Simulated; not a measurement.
# SrMg: energies, forces and stress near the listed structure, part 2 of 2

How do energy, forces, pressure and gap of SrMg change under moves of single atoms, further strains and shifts, swapped elements, distortions that keep the symmetry? Each case is one self-consistent run.

DFT PBE, scalar-relativistic, plane waves, PAW.

**6. A change within a subgroup**

The change: strain xx, yy, zz, yz, xz, xy = +3.8, +3.8, +3.8, +6.0, +6.0, +6.0 %; atoms moved by 0.03 Å root mean square, at most 0.03 Å.

input.yaml reads:

```yaml
crystal:
  lattice:
    - [0.41994168, 3.8436912019, 3.8436912019]
    - [3.8436912019, 0.41994168, 3.8436912019]
    - [3.8436912019, 3.8436912019, 0.41994168]
  atoms:
    - { symbol: Sr, position: [0.4975252981, 0.4975252981, 0.4975252981] }
    - { symbol: Mg, position: [0.0024747019, 0.0024747019, 0.0024747019] }
basis:
  ecutwfc: 420
kpoints:
  mp_grid: { grid: [9, 9, 9] }
hamiltonian:
  xc: pbe
scf:
  occupations: { method: gaussian, width: 0.1 }
output:
  forces: true
  stress: true
  eigenvalues: true
```

Run with:

```
dft run input.yaml --threads 1 --pin off --max-ram 1331MiB --backend cpu --events-out ev --progress --plain --runs-dir out
```

The log of the run (excerpt; [...] marks lines left out):

```text
Warning: RAYON_NUM_THREADS=1 ignored (pool sized by the plan → 1); use --threads N
[...]
Pseudopotentials: kind: paw
Pseudopotential: Sr, paw, valence charge 10, recommended cutoff 420 eV (normal), Sr.paw
Pseudopotential: Mg, paw, valence charge 10, recommended cutoff 420 eV (normal), Mg.paw
Functional definition: PBE
[...]
Crystal: 2 atoms, lattice volume = 95.035 Å³
Basis set: ecut = 420 eV, 1863 PW (Γ), exchange–correlation on 80×80×80 points (8 copies of the dense FFT grid, shifted against one another)
Bands: 14, of which v1, the nominal top of the filled ones, is band 10 counted from 1 (9 counted from 0)
Symmetry: 6 space group operations
Space group: R3m (ITA 160), of the structure as read, at distance tolerance 4.6e-5 Å
k-points: 85 of 729 (time reversal used)
[...]
SCF iter   1: F=—  HF=-5467.575141 eV  |F-HF|=—  |Δ(HF+E_count)|=         —  Δρ=9.41e-4  dr2=2.07e-3  ethr=1.77e-3  ⟨swp⟩=7.9  Hψ=8204  notcnv=0
[...]
SCF iter   6: F=-5467.575236 eV  HF=-5467.575236 eV  |F-HF|=2.49e-8  |Δ(HF+E_count)|=   5.68e-8  Δρ=4.91e-6  dr2=4.81e-8  ethr=5.00e-10  ⟨swp⟩=7.5  Hψ=6577  notcnv=0
[...]
SCF converged after 6 iterations
Free energy (F): -5467.575236 eV
[...]
E sigma→0 (E₀):  -5467.570373 eV
Entropy (-TS):   -0.009725 eV (-4.863 meV/atom)
Fermi energy:    3.696739 eV
[...]
--- Forces (eV/Å), atoms counted from 1 ---
  atom   1  Sr     0.06552626     0.06552626     0.06552626
  atom   2  Mg    -0.06550924    -0.06550924    -0.06550924
[...]
--- Stress (GPa, compression-positive) ---
       -1.321358       0.213228       0.213228
        0.213228      -1.321358       0.213228
        0.213228       0.213228      -1.321358
  P = ⅓ Tr σ = -1.3214 GPa (-13.214 kbar)
--- Band table (eV; the first three rows and the last of 85) ---
  k-point 0: bands = ["-72.6663", "-39.4270", "-39.4270", "-39.4207", "-32.9006", "-14.8778", "-14.8479", "-14.8479", "-0.5450", "4.8844", "5.8605", "5.8605", "6.0211", "6.3353"]
[...]
```

It took 19 s on 1 thread of an x86-64 CPU, shared host; peak memory 0.46 GiB.

**7. A change within the space group**

The change: strain xx, yy, zz, yz, xz, xy = -1.5, -1.5, -1.5, +0.0, +0.0, +0.0 %.

input.yaml reads:

```yaml
crystal:
  lattice:
    - [0.0, 3.446776324, 3.446776324]
    - [3.446776324, 0.0, 3.446776324]
    - [3.446776324, 3.446776324, 0.0]
  atoms:
    - { symbol: Sr, position: [0.5, 0.5, 0.5] }
    - { symbol: Mg, position: [0.0, 0.0, 0.0] }
basis:
  ecutwfc: 420
kpoints:
  mp_grid: { grid: [10, 10, 10] }
hamiltonian:
  xc: pbe
scf:
  occupations: { method: gaussian, width: 0.1 }
output:
  forces: true
  stress: true
  eigenvalues: true
  populations: true
```

Run with:

```
dft run input.yaml --threads 1 --pin off --max-ram 1331MiB --backend cpu --events-out ev --progress --plain --runs-dir out
```

The log of the run (excerpt; [...] marks lines left out):

```text
Warning: RAYON_NUM_THREADS=1 ignored (pool sized by the plan → 1); use --threads N
[...]
Pseudopotentials: kind: paw
Pseudopotential: Sr, paw, valence charge 10, recommended cutoff 420 eV (normal), Sr.paw
Pseudopotential: Mg, paw, valence charge 10, recommended cutoff 420 eV (normal), Mg.paw
Functional definition: PBE
[...]
Crystal: 2 atoms, lattice volume = 81.897 Å³
Basis set: ecut = 420 eV, 1639 PW (Γ), exchange–correlation on 72×72×72 points (8 copies of the dense FFT grid, shifted against one another)
Bands: 14, of which v1, the nominal top of the filled ones, is band 10 counted from 1 (9 counted from 0)
Symmetry: 48 space group operations
Space group: Fm-3m (ITA 225), of the structure as read, at distance tolerance 4.3e-5 Å
k-points: 47 of 1000
[...]
SCF iter   1: F=—  HF=-5467.579033 eV  |F-HF|=—  |Δ(HF+E_count)|=         —  Δρ=7.54e-4  dr2=8.00e-4  ethr=1.77e-3  ⟨swp⟩=7.6  Hψ=4398  notcnv=0
[...]
SCF converged after 6 iterations
Free energy (F): -5467.579448 eV
[...]
E sigma→0 (E₀):  -5467.573883 eV
Entropy (-TS):   -0.011130 eV (-5.565 meV/atom)
Fermi energy:    4.590947 eV
[...]
--- Forces (eV/Å), atoms counted from 1 ---
  atom   1  Sr     0.00000000    -0.00000000    -0.00000000
  atom   2  Mg    -0.00000000     0.00000000     0.00000000
[...]
--- Stress (GPa, compression-positive) ---
        0.851351      -0.000000      -0.000000
       -0.000000       0.851351      -0.000000
       -0.000000      -0.000000       0.851351
  P = ⅓ Tr σ = 0.8514 GPa (8.514 kbar)
--- Band table (eV; the first three rows and the last of 47) ---
  k-point 0: bands = ["-71.6084", "-38.3674", "-38.3674", "-38.3674", "-31.6131", "-13.5946", "-13.5946", "-13.5946", "0.0771", "6.5712", "6.5712", "6.5712", "7.2945", "7.2945"]
[...]
--- Löwdin populations: 2 sites ---
  site symbol       q [e]
     0     Sr      9.3194
     1     Mg      9.6287
  spilling = 0.052597 (of n_electrons = 20.000000)
```

Wall time 6.7 s (1 thread of an x86-64 CPU, shared host); peak memory 0.37 GiB.

By site:

| atom | Löwdin electrons |
| --- | --- |
| Sr1 | 9.32 |
| Mg2 | 9.63 |

The Löwdin counts miss 1.05 of the 20 electrons, which the atomic orbitals do not span, so they are no charges.

**8. Substitution of an element, cell strained: Mg → Cd, first probe**

Against the listed cell: Cd takes all sites of Mg, and lengths are scaled by 1.005 as a first guess of the size; strain xx, yy, zz, yz, xz, xy = -3.9, -3.9, -3.9, +0.0, +0.0, +0.0 %.

input.yaml reads:

```yaml
crystal:
  lattice:
    - [0.0, 3.3802751845, 3.3802751845]
    - [3.3802751845, 0.0, 3.3802751845]
    - [3.3802751845, 3.3802751845, 0.0]
  atoms:
    - { symbol: Sr, position: [0.5, 0.5, 0.5] }
    - { symbol: Cd, position: [0.0, 0.0, 0.0] }
basis:
  ecutwfc: 420
kpoints:
  mp_grid: { grid: [6, 6, 6] }
hamiltonian:
  xc: pbe
scf:
  occupations: { method: gaussian, width: 0.1 }
output:
  forces: true
  stress: true
  eigenvalues: true
```

Run with:

```
dft run input.yaml --threads 1 --pin off --max-ram 1331MiB --backend cpu --events-out ev --progress --plain --runs-dir out
```

The log of the run (excerpt; [...] marks lines left out):

```text
Warning: RAYON_NUM_THREADS=1 ignored (pool sized by the plan → 1); use --threads N
[...]
Pseudopotentials: kind: paw
Pseudopotential: Sr, paw, valence charge 10, recommended cutoff 420 eV (normal), Sr.paw
Pseudopotential: Cd, paw, valence charge 20, recommended cutoff 420 eV (normal), Cd.paw
Functional definition: PBE
[...]
Crystal: 2 atoms, lattice volume = 77.248 Å³
Basis set: ecut = 420 eV, 1459 PW (Γ), exchange–correlation on 64×64×64 points (8 copies of the dense FFT grid, shifted against one another)
Bands: 19, of which v1, the nominal top of the filled ones, is band 15 counted from 1 (14 counted from 0)
Symmetry: 48 space group operations
Space group: Fm-3m (ITA 225), of the structure as read, at distance tolerance 4.3e-5 Å
k-points: 16 of 216
[...]
SCF iter   1: F=—  HF=-11798.987113 eV  |F-HF|=—  |Δ(HF+E_count)|=         —  Δρ=1.57e-3  dr2=3.89e-3  ethr=1.77e-3  ⟨swp⟩=6.7  Hψ=1643  notcnv=0
[...]
SCF iter   6: F=-11798.988446 eV  HF=-11798.988446 eV  |F-HF|=6.18e-10  |Δ(HF+E_count)|=   4.55e-8  Δρ=2.58e-6  dr2=4.47e-9  ethr=3.33e-10  ⟨swp⟩=7.2  Hψ=1487  notcnv=0
[...]
SCF converged after 6 iterations
Free energy (F): -11798.988446 eV
[...]
E sigma→0 (E₀):  -11798.984728 eV
Entropy (-TS):   -0.007436 eV (-3.718 meV/atom)
Fermi energy:    7.349765 eV
[...]
--- Forces (eV/Å), atoms counted from 1 ---
  atom   1  Sr    -0.00000000     0.00000000    -0.00000000
  atom   2  Cd    -0.00000000     0.00000000     0.00000000
[...]
--- Stress (GPa, compression-positive) ---
        0.576624       0.000000       0.000000
        0.000000       0.576624      -0.000000
       -0.000000       0.000000       0.576624
  P = ⅓ Tr σ = 0.5766 GPa (5.766 kbar)
--- Band table (eV; the first three rows and the last of 16) ---
  k-point 0: bands = ["-95.6249", "-56.6675", "-56.6675", "-56.6675", "-28.8422", "-10.8205", "-10.8205", "-10.8205", "-1.5500", "-1.5500", "-1.4832", "-1.4832", "-1.4832", "1.9606", "9.8163", "9.8163", "9.8163", "10.8178", "10.8178"]
[...]
```

It took 2.9 s on 1 thread of an x86-64 CPU, shared host; peak memory 0.33 GiB.

**9. One element swapped, cell strained: Mg → Cd**

input.yaml, as its differences from that of step 8:

```diff
@@ -11,3 +11,3 @@
 kpoints:
-  mp_grid: { grid: [6, 6, 6] }
+  mp_grid: { grid: [12, 12, 12] }
 hamiltonian:
```

Run with:

```
dft run input.yaml --threads 1 --pin off --max-ram 1331MiB --backend cpu --events-out ev --progress --plain --runs-dir out
```

The log of the run (excerpt; [...] marks lines left out):

```text
Warning: RAYON_NUM_THREADS=1 ignored (pool sized by the plan → 1); use --threads N
[...]
Pseudopotentials: kind: paw
Pseudopotential: Sr, paw, valence charge 10, recommended cutoff 420 eV (normal), Sr.paw
Pseudopotential: Cd, paw, valence charge 20, recommended cutoff 420 eV (normal), Cd.paw
Functional definition: PBE
[...]
Crystal: 2 atoms, lattice volume = 77.248 Å³
Basis set: ecut = 420 eV, 1459 PW (Γ), exchange–correlation on 64×64×64 points (8 copies of the dense FFT grid, shifted against one another)
Bands: 19, of which v1, the nominal top of the filled ones, is band 15 counted from 1 (14 counted from 0)
Symmetry: 48 space group operations
Space group: Fm-3m (ITA 225), of the structure as read, at distance tolerance 4.3e-5 Å
k-points: 72 of 1728
[...]
SCF iter   1: F=—  HF=-11798.990899 eV  |F-HF|=—  |Δ(HF+E_count)|=         —  Δρ=1.29e-3  dr2=2.67e-3  ethr=1.77e-3  ⟨swp⟩=6.7  Hψ=7502  notcnv=0
[...]
SCF iter   6: F=-11798.992396 eV  HF=-11798.992396 eV  |F-HF|=3.30e-8  |Δ(HF+E_count)|=   8.61e-7  Δρ=9.94e-6  dr2=8.42e-8  ethr=3.33e-10  ⟨swp⟩=5.4  Hψ=7284  notcnv=0
[...]
SCF converged after 6 iterations
Free energy (F): -11798.992396 eV
[...]
E sigma→0 (E₀):  -11798.988990 eV
Entropy (-TS):   -0.006812 eV (-3.406 meV/atom)
Fermi energy:    7.335069 eV
[...]
--- Forces (eV/Å), atoms counted from 1 ---
  atom   1  Sr    -0.00000000     0.00000000    -0.00000000
  atom   2  Cd    -0.00000000     0.00000000    -0.00000000
[...]
--- Stress (GPa, compression-positive) ---
        0.583050      -0.000000       0.000000
        0.000000       0.583050       0.000000
       -0.000000      -0.000000       0.583050
  P = ⅓ Tr σ = 0.5830 GPa (5.830 kbar)
--- Band table (eV; the first three rows and the last of 72) ---
  k-point 0: bands = ["-95.6372", "-56.6801", "-56.6801", "-56.6801", "-28.8457", "-10.8237", "-10.8237", "-10.8237", "-1.5628", "-1.5628", "-1.4957", "-1.4957", "-1.4957", "1.9563", "9.8131", "9.8131", "9.8131", "10.8159", "10.8159"]
[...]
```

Wall time 9.1 s (1 thread of an x86-64 CPU, shared host); peak memory 0.41 GiB.

**10. Summary of results**

This closing draws on all 2 parts.

```
step                                         case  energy (meV/atom)  pressure (GPa)  largest force (eV/Å)  gap on the mesh (eV)
   2         a distortion that keeps the symmetry               +0.0             0.6                  0.00                  0.00
   3                      a single atom displaced               -2.1             0.1                  0.08                  0.00
   5  one element swapped, cell strained: Sr → Ca                n/a             0.0                  0.00                  0.00
   6                   a change within a subgroup              +4.1*            -1.3                  0.11                  0.00
   7              a change within the space group               +2.4             0.9                  0.00                  0.00
   9  one element swapped, cell strained: Mg → Cd                n/a             0.6                  0.00                  0.00
```

Energies are counted from step 2, with the smearing taken to zero; a star marks another k mesh, which can shift energies by itself, so starred rows don't rank against the others. Other atoms or functionals have another zero of energy (n/a). A gap of 0.00 means none on the mesh at this level.

Among the distorted cells of the listed formula and level the largest force, 0.11 eV/Å, comes in step 6, shared by 2 atoms. The pressure is 0.9 GPa in the smallest cell and -1.3 GPa in the largest; between them shape and moved atoms count too. The distorted cells of the listed formula and level show no gap on the mesh.
